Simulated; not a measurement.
**GeH2Me(OMe) (C2H8GeO): one molecule under many settings**

How do the results and run time of GeH2Me(OMe) (C2H8GeO) respond when the settings are drawn wide?

Program: an electronic-structure code, Gaussian basis. Level of theory: the settings change from run to run. These are calculated values, not measurements.

### Step 1. The geometry

The geometry comes from an earlier relaxation with PBE-D4/def2-SVP; it is a stationary point, not always the lowest conformer.

12 atoms, charge 0, spin multiplicity 1.

Atoms are counted from 1 here; the program's logs count them from 0.

Bond lengths: Ge1–H2 1.561 Å, Ge1–H3 1.561 Å, Ge1–C4 1.951 Å, Ge1–O8 1.808 Å, C4–H5 1.108 Å, C4–H6 1.107 Å, C4–H7 1.107 Å, O8–C9 1.410 Å, C9–H10 1.118 Å, C9–H11 1.111 Å, C9–H12 1.118 Å. Angles: H2–Ge1–H3 109.5°, H2–Ge1–C4 112.7°, H2–Ge1–O8 108.5°, H3–Ge1–C4 112.7°, H3–Ge1–O8 108.5°, C4–Ge1–O8 104.8°, Ge1–C4–H5 110.4°, Ge1–C4–H6 109.8°, Ge1–C4–H7 109.9°, H5–C4–H6 108.9°, H5–C4–H7 108.9°, H6–C4–H7 108.9°, Ge1–O8–C9 118.6°, O8–C9–H10 113.0°, O8–C9–H11 108.4°, O8–C9–H12 113.0°, H10–C9–H11 107.4°, H10–C9–H12 107.3° and more.

### Step 2. wB97X-V/aug-cc-pVDZ

in.yaml reads:

```yaml
crystal:
  periodic: [false, false, false]
  atoms:
    - {symbol: Ge, position_ang: [0.423561, 0.570950, 0.284533]}
    - {symbol: H, position_ang: [0.425937, 0.575249, 1.845708]}
    - {symbol: H, position_ang: [1.894094, 0.524356, -0.237564]}
    - {symbol: C, position_ang: [-0.597006, 2.052164, -0.469915]}
    - {symbol: H, position_ang: [-0.157326, 3.020873, -0.161720]}
    - {symbol: H, position_ang: [-1.644455, 2.004120, -0.115472]}
    - {symbol: H, position_ang: [-0.589811, 1.989665, -1.574929]}
    - {symbol: O, position_ang: [-0.434078, -0.916063, -0.283748]}
    - {symbol: C, position_ang: [0.070709, -2.175166, 0.101816]}
    - {symbol: H, position_ang: [1.112503, -2.358276, -0.260572]}
    - {symbol: H, position_ang: [-0.577309, -2.963465, -0.338036]}
    - {symbol: H, position_ang: [0.073182, -2.324396, 1.209910]}
basis:
  gaussian: {orbitals: aug-cc-pVDZ}
hamiltonian: {xc: {name: wB97X-V}}
scf: {omitted_lower_state_checks: [starts]}
output: {forces: true}
```

Run with:

```bash
> dft run in.yaml --threads 4 --pin off --events-out ev --progress --plain --max-ram 3916MiB
```

Log:

```text
Functional definition: wB97X-V
  name "wB97X-V"
  cite "Mardirossian & Head-Gordon, Phys. Chem. Chem. Phys. 16, 9904 (2014) doi:10.1039/C3CP54374A"
  cite "Becke, J. Chem. Phys. 107, 8554 (1997) doi:10.1063/1.475007"
  cite "Vydrov & Van Voorhis, J. Chem. Phys. 133, 244103 (2010) doi:10.1063/1.3521275"
  parameter omega = 0.3/bohr
  parameter cx = 0.167
  parameter cx1 = 0.603
  parameter cx2 = 1.194
  parameter css0 = 0.556
  parameter css1 = -0.257
  parameter cos0 = 1.219
  parameter cos1 = -1.850
  parameter b = 6.0
  parameter c = 0.01
  exchange = spin_sum(e_x_unif_sr(omega)*poly(b97_u_x, 1 - cx, cx1, cx2)) + cx*exact_x_sr(omega) + exact_x_lr(omega)
  correlation = spin_sum(e_c_pw_same_spin*poly(b97_u_same, css0, css1))
      + integral(e_c_pw_opposite_spin*poly(b97_u_opposite, cos0, cos1)) + vv10(b, c)
these checks for a lower state are left out or cut short: starts
1775 factors; integrals over basis functions are off by at most 1.3e-3 eV
703 factors; integrals over basis functions are off by at most 6.3e-6 eV
mean field evaluation 1: about -60757.0519 eV, gradient 5.4e1 eV
mean field evaluation 2: about -60757.1053 eV, gradient 5.6e1 eV
mean field evaluation 4: about -60763.1597 eV, gradient 2.0e0 eV
mean field evaluation 8: about -60763.1858 eV, gradient 5.7e-2 eV
mean field evaluation 16: about -60763.1858 eV, gradient 5.7e-5 eV
mean field -60763.18580788 eV, -2233.0058916731 hartree, gradient 5.7e-5 eV, S^2 0.000000; 0 other end points of the search recorded, 0 dependent functions left out
the calculation of the forces begins
reference -60763.18580375 eV, -2233.0058915211 hartree; 30, 30 occupied and 147, 147 virtual orbitals, 1775 factors
Total energy: -60763.18580375 eV, -2233.0058915211 hartree
Atom 0 at     0.423561     0.570950     0.284533 Å, force     0.082459     0.107594     0.055929 eV/Å
Atom 1 at     0.425937     0.575249     1.845708 Å, force     0.002501    -0.044259    -0.274647 eV/Å
Atom 2 at     1.894094     0.524356    -0.237564 Å, force    -0.258571    -0.034329     0.096737 eV/Å
Atom 3 at    -0.597006     2.052164    -0.469915 Å, force    -0.033772     0.009590    -0.023982 eV/Å
Atom 4 at    -0.157326     3.020873    -0.161720 Å, force    -0.120707    -0.241196    -0.085891 eV/Å
Atom 5 at    -1.644455     2.004120    -0.115472 Å, force     0.270253     0.023529    -0.098178 eV/Å
Atom 6 at    -0.589811     1.989665    -1.574929 Å, force    -0.009236     0.025978     0.287354 eV/Å
Atom 7 at    -0.434078    -0.916063    -0.283748 Å, force     0.041745     0.184534     0.023945 eV/Å
Atom 8 at     0.070709    -2.175166     0.101816 Å, force     0.240308    -0.650687     0.184880 eV/Å
Atom 9 at     1.112503    -2.358276    -0.260572 Å, force    -0.345777     0.165854     0.066467 eV/Å
Atom 10 at    -0.577309    -2.963465    -0.338036 Å, force     0.179544     0.297519     0.119983 eV/Å
Atom 11 at     0.073182    -2.324396     1.209910 Å, force    -0.048747     0.155873    -0.352595 eV/Å
Dipole moment:     0.129351     0.146329     0.087490 e Å
Checks for a lower state left out: starts
```

Run time: 12 s. Hardware: 4 threads of Arm Neoverse V1, shared host; peak memory 0.78 GiB.

Largest force 0.718 eV/Å, dipole 1.03 D.

### Step 3. rPW86-PBE/6-31G*

Set apart from the defaults: D3(BJ) with three-body dispersion, the search for lower states set to off.

Edit in.yaml of step 2 so:

```diff
@@ -16,5 +16,5 @@
 basis:
-  gaussian: {orbitals: aug-cc-pVDZ}
-hamiltonian: {xc: {name: wB97X-V}}
-scf: {omitted_lower_state_checks: [starts]}
+  gaussian: {orbitals: "6-31G*"}
+hamiltonian: {xc: {name: rPW86-PBE}, dispersion: d3bjatm}
+scf: {lower_state_search: off}
 output: {forces: true}
```

Same command.

Log:

```text
Functional definition: rPW86-PBE
  name "rPW86-PBE"
  cite "Murray, Lee & Langreth, J. Chem. Theory Comput. 5, 2754 (2009) doi:10.1021/ct900365q"
  cite "Perdew, Burke & Ernzerhof, Phys. Rev. Lett. 77, 3865 (1996) doi:10.1103/PhysRevLett.77.3865"
  parent pbe
  exchange = rpw86_x
  correlation = pbe_c
these checks for a lower state are left out or cut short: stability, starts, cluster_reference, orbital_swaps, neighbouring_geometries, increment
1192 factors; their error is unknown
mean field evaluation 1: about -60781.3625 eV, gradient 7.6e1 eV
mean field evaluation 2: about -60735.0723 eV, gradient 1.6e2 eV
mean field evaluation 4: about -60792.9019 eV, gradient 1.2e1 eV
mean field evaluation 8: about -60793.1873 eV, gradient 2.4e-1 eV
mean field evaluation 16: about -60793.1337 eV, gradient 1.3e-4 eV
mean field -60793.13371345 eV, -2234.1064569031 hartree, gradient 7.8e-6 eV, S^2 0.000000; 0 other end points of the search recorded, 0 dependent functions left out
the calculation of the forces begins
reference -60793.13381557 eV, -2234.1064606561 hartree; 30, 30 occupied and 66, 66 virtual orbitals, 1192 factors
Total energy: -60793.33829343 eV, -2234.1139750789 hartree
Atom 0 at     0.423561     0.570950     0.284533 Å, force     0.220368     0.096766     0.152924 eV/Å
Atom 1 at     0.425937     0.575249     1.845708 Å, force     0.026068     0.004362     0.103481 eV/Å
Atom 2 at     1.894094     0.524356    -0.237564 Å, force     0.106516     0.002150    -0.009753 eV/Å
Atom 3 at    -0.597006     2.052164    -0.469915 Å, force    -0.281396     0.366656    -0.207159 eV/Å
Atom 4 at    -0.157326     3.020873    -0.161720 Å, force    -0.103058    -0.231787    -0.072681 eV/Å
Atom 5 at    -1.644455     2.004120    -0.115472 Å, force     0.262050     0.017783    -0.088386 eV/Å
Atom 6 at    -0.589811     1.989665    -1.574929 Å, force    -0.002037     0.020098     0.276432 eV/Å
Atom 7 at    -0.434078    -0.916063    -0.283748 Å, force    -0.449166     0.057700    -0.318363 eV/Å
Atom 8 at     0.070709    -2.175166     0.101816 Å, force     0.350051    -0.701207     0.263460 eV/Å
Atom 9 at     1.112503    -2.358276    -0.260572 Å, force    -0.242313     0.073790     0.064613 eV/Å
Atom 10 at    -0.577309    -2.963465    -0.338036 Å, force     0.130787     0.227376     0.087157 eV/Å
Atom 11 at     0.073182    -2.324396     1.209910 Å, force    -0.017871     0.066312    -0.251725 eV/Å
Dipole moment:     0.104201     0.147548     0.069791 e Å
Checks for a lower state left out: stability, starts, cluster_reference, orbital_swaps, neighbouring_geometries, increment
```

Wall time 2.1 s (4 threads of Arm Neoverse V1, shared host).

Largest force 0.827 eV/Å, dipole 0.93 D.

### Step 4. B2GP-PLYP/6-31G*

Set apart from the defaults: multiplicity 3, atoms shaken by 0.08 Å, a grid of angular degree 11, finite nuclei.

in.yaml reads:

```yaml
crystal:
  periodic: [false, false, false]
  atoms:
    - {symbol: Ge, position_ang: [0.472519, 0.673863, 0.224405]}
    - {symbol: H, position_ang: [0.469506, 0.549971, 1.709962]}
    - {symbol: H, position_ang: [1.830900, 0.604795, -0.302438]}
    - {symbol: C, position_ang: [-0.638197, 2.157150, -0.387453]}
    - {symbol: H, position_ang: [-0.228370, 3.092081, -0.283281]}
    - {symbol: H, position_ang: [-1.672928, 1.824552, -0.141469]}
    - {symbol: H, position_ang: [-0.475191, 1.950389, -1.565296]}
    - {symbol: O, position_ang: [-0.395291, -1.033883, -0.192004]}
    - {symbol: C, position_ang: [0.162930, -2.075088, 0.108115]}
    - {symbol: H, position_ang: [1.036496, -2.412048, -0.111741]}
    - {symbol: H, position_ang: [-0.546672, -3.088124, -0.337475]}
    - {symbol: H, position_ang: [0.023443, -2.261517, 1.310837]}
basis:
  gaussian: {orbitals: "6-31G*", final_grid: {core_spheres: 5, valence_spheres: 4, degree: 11}, nuclear_model: gaussian}
magnetization: {spin_polarized: true, initial_magnetization: 2}
hamiltonian: {xc: {name: B2GP-PLYP}}
```

Same command.

Log:

```text
Functional definition: B2GP-PLYP
  name "B2GP-PLYP"
  cite "Karton, Tarnopolsky, Lamère, Schatz & Martin, J. Phys. Chem. A 112, 12868 (2008) doi:10.1021/jp801805p"
  cite "Becke, Phys. Rev. A 38, 3098 (1988) doi:10.1103/PhysRevA.38.3098"
  cite "Lee, Yang & Parr, Phys. Rev. B 37, 785 (1988) doi:10.1103/PhysRevB.37.785"
  parameter a = 0.65
  parameter c = 0.36
  exchange = (1 - a)*b88_x + a*exact_x
  correlation = (1 - c)*lyp_c + c*(mp2_os + mp2_ss)
978 factors; integrals over basis functions are off by at most 7.6e-4 eV
mean field evaluation 1: about -60721.7636 eV, gradient 2.7e1 eV
mean field evaluation 2: about -60721.7656 eV, gradient 2.7e1 eV
mean field evaluation 4: about -60725.5613 eV, gradient 3.3e0 eV
mean field evaluation 8: about -60725.7807 eV, gradient 5.8e-1 eV
mean field evaluation 16: about -60725.8460 eV, gradient 1.3e-1 eV
mean field evaluation 32: about -60725.8503 eV, gradient 1.7e-5 eV
mean field -60725.85027737 eV, -2231.6338362338 hartree, gradient 8.9e-6 eV, S^2 2.020041; 2 other end points of the search recorded, 0 dependent functions left out
12 core orbitals not correlated: weight in the atoms' cores, before any rotation towards them, 1.000 or more for the frozen orbitals, at most 0.000 for the correlated occupied ones
reference -60725.85042636 eV, -2231.6338417090 hartree; 19, 17 occupied and 65, 67 virtual orbitals, 978 factors
second order -21.40727218 eV of doubles, -0.00000000 eV of singles
Total energy: -60733.55704435 eV, -2231.9170546962 hartree
```

It took 3.4 s on 4 threads of Arm Neoverse V1, shared host.

⟨S²⟩ 2.020.

### Step 5. r2SCAN50/aug-cc-pVDZ

Options: a grid of angular degree 11, D3(BJ) with three-body dispersion, the search for lower states set to off.

in.yaml reads:

```yaml
crystal:
  periodic: [false, false, false]
  atoms:
    - {symbol: Ge, position_ang: [0.423561, 0.570950, 0.284533]}
    - {symbol: H, position_ang: [0.425937, 0.575249, 1.845708]}
    - {symbol: H, position_ang: [1.894094, 0.524356, -0.237564]}
    - {symbol: C, position_ang: [-0.597006, 2.052164, -0.469915]}
    - {symbol: H, position_ang: [-0.157326, 3.020873, -0.161720]}
    - {symbol: H, position_ang: [-1.644455, 2.004120, -0.115472]}
    - {symbol: H, position_ang: [-0.589811, 1.989665, -1.574929]}
    - {symbol: O, position_ang: [-0.434078, -0.916063, -0.283748]}
    - {symbol: C, position_ang: [0.070709, -2.175166, 0.101816]}
    - {symbol: H, position_ang: [1.112503, -2.358276, -0.260572]}
    - {symbol: H, position_ang: [-0.577309, -2.963465, -0.338036]}
    - {symbol: H, position_ang: [0.073182, -2.324396, 1.209910]}
basis:
  gaussian: {orbitals: aug-cc-pVDZ, final_grid: {core_spheres: 5, valence_spheres: 4, degree: 11}}
hamiltonian: {xc: {name: r2SCAN50}, dispersion: d3bjatm}
scf: {lower_state_search: off}
output: {forces: true}
```

Same command.

Log:

```text
Functional definition: r2SCAN50
  name "r2SCAN50"
  cite "Bursch, Neugebauer, Ehlert & Grimme, J. Chem. Phys. 156, 134105 (2022) doi:10.1063/5.0086040"
  cite "Furness, Kaplan, Ning, Perdew & Sun, J. Phys. Chem. Lett. 11, 8208 (2020) doi:10.1021/acs.jpclett.0c02405"
  cite "Furness, Kaplan, Ning, Perdew & Sun, J. Phys. Chem. Lett. 11, 9248 (2020) doi:10.1021/acs.jpclett.0c03077"
  parent r2scan
  parameter a = 0.5
  parameter k0 = 0.174
  parameter k1 = 0.065
  parameter a1 = 4.9479
  exchange = (1 - a)*r2scan_x(k0 = k0, k1 = k1, a1 = a1) + a*exact_x
  correlation = r2scan_c
these checks for a lower state are left out or cut short: stability, starts, cluster_reference, orbital_swaps, neighbouring_geometries, increment
1775 factors; integrals over basis functions are off by at most 1.3e-3 eV
mean field evaluation 1: about -60758.5575 eV, gradient 5.4e1 eV
mean field evaluation 2: about -60758.0733 eV, gradient 5.7e1 eV
mean field evaluation 4: about -60765.0219 eV, gradient 2.0e0 eV
mean field evaluation 8: about -60765.0329 eV, gradient 1.0e-1 eV
mean field evaluation 16: about -60765.0329 eV, gradient 2.0e-5 eV
mean field -60765.03292718 eV, -2233.0737720551 hartree, gradient 4.9e-6 eV, S^2 0.000000; 0 other end points of the search recorded, 0 dependent functions left out
the calculation of the forces begins
reference -60765.03294258 eV, -2233.0737726211 hartree; 30, 30 occupied and 147, 147 virtual orbitals, 1775 factors
Total energy: -60765.10627707 eV, -2233.0764676140 hartree
Atom 0 at     0.423561     0.570950     0.284533 Å, force    -0.103505    -0.145214    -0.070582 eV/Å
Atom 1 at     0.425937     0.575249     1.845708 Å, force    -0.001118    -0.056062    -0.513530 eV/Å
Atom 2 at     1.894094     0.524356    -0.237564 Å, force    -0.484972    -0.038318     0.173851 eV/Å
Atom 3 at    -0.597006     2.052164    -0.469915 Å, force    -0.202832     0.050622    -0.142847 eV/Å
Atom 4 at    -0.157326     3.020873    -0.161720 Å, force    -0.287914    -0.524282    -0.206716 eV/Å
Atom 5 at    -1.644455     2.004120    -0.115472 Å, force     0.665360    -0.000542    -0.128349 eV/Å
Atom 6 at    -0.589811     1.989665    -1.574929 Å, force     0.086912     0.011677     0.674005 eV/Å
Atom 7 at    -0.434078    -0.916063    -0.283748 Å, force     0.619653     0.005222     0.434962 eV/Å
Atom 8 at     0.070709    -2.175166     0.101816 Å, force     0.051944    -0.291296     0.047248 eV/Å
Atom 9 at     1.112503    -2.358276    -0.260572 Å, force    -0.667264     0.224527     0.177604 eV/Å
Atom 10 at    -0.577309    -2.963465    -0.338036 Å, force     0.373133     0.557645     0.249352 eV/Å
Atom 11 at     0.073182    -2.324396     1.209910 Å, force    -0.049398     0.206022    -0.694996 eV/Å
Dipole moment:     0.135502     0.151333     0.091705 e Å
Checks for a lower state left out: stability, starts, cluster_reference, orbital_swaps, neighbouring_geometries, increment
```

Run time: 4 s. Hardware: 4 threads of Arm Neoverse V1, shared host.

Largest force 0.757 eV/Å, dipole 1.07 D.

### Step 6. All runs side by side

```csv
level,charge,multiplicity,geometry,functions,energy (eV),time
wB97X-V/aug-cc-pVDZ,0,1,relaxed,177,-60763.186,12 s
rPW86-PBE/6-31G*,0,1,relaxed,96,-60793.338,2.1 s
B2GP-PLYP/6-31G*,0,3,shaken,96,-60733.557,3.4 s
r2SCAN50/aug-cc-pVDZ,0,1,relaxed,177,-60765.106,4 s
```

### Step 7. Results

| quantity | value |
| --- | --- |
| runs | 4 |
| quickest | rPW86-PBE/6-31G*, 2.1 s |
| slowest | wB97X-V/aug-cc-pVDZ, 12 s |
| spread of total energies, same state and geometry | 30.2 eV |
| dipole, same state and geometry | 0.93 to 1.07 D |

In words: wB97X-V/aug-cc-pVDZ took 6 times as long as rPW86-PBE/6-31G*. The jobs differ in tasks and options as well as level. At the PBE-D4/def2-SVP geometry and in the same state, runs without warnings or point charges leave forces up to 0.83 eV/Å (rPW86-PBE/6-31G*). At that geometry and state the dipole changes by 15 % between the lowest and highest value.
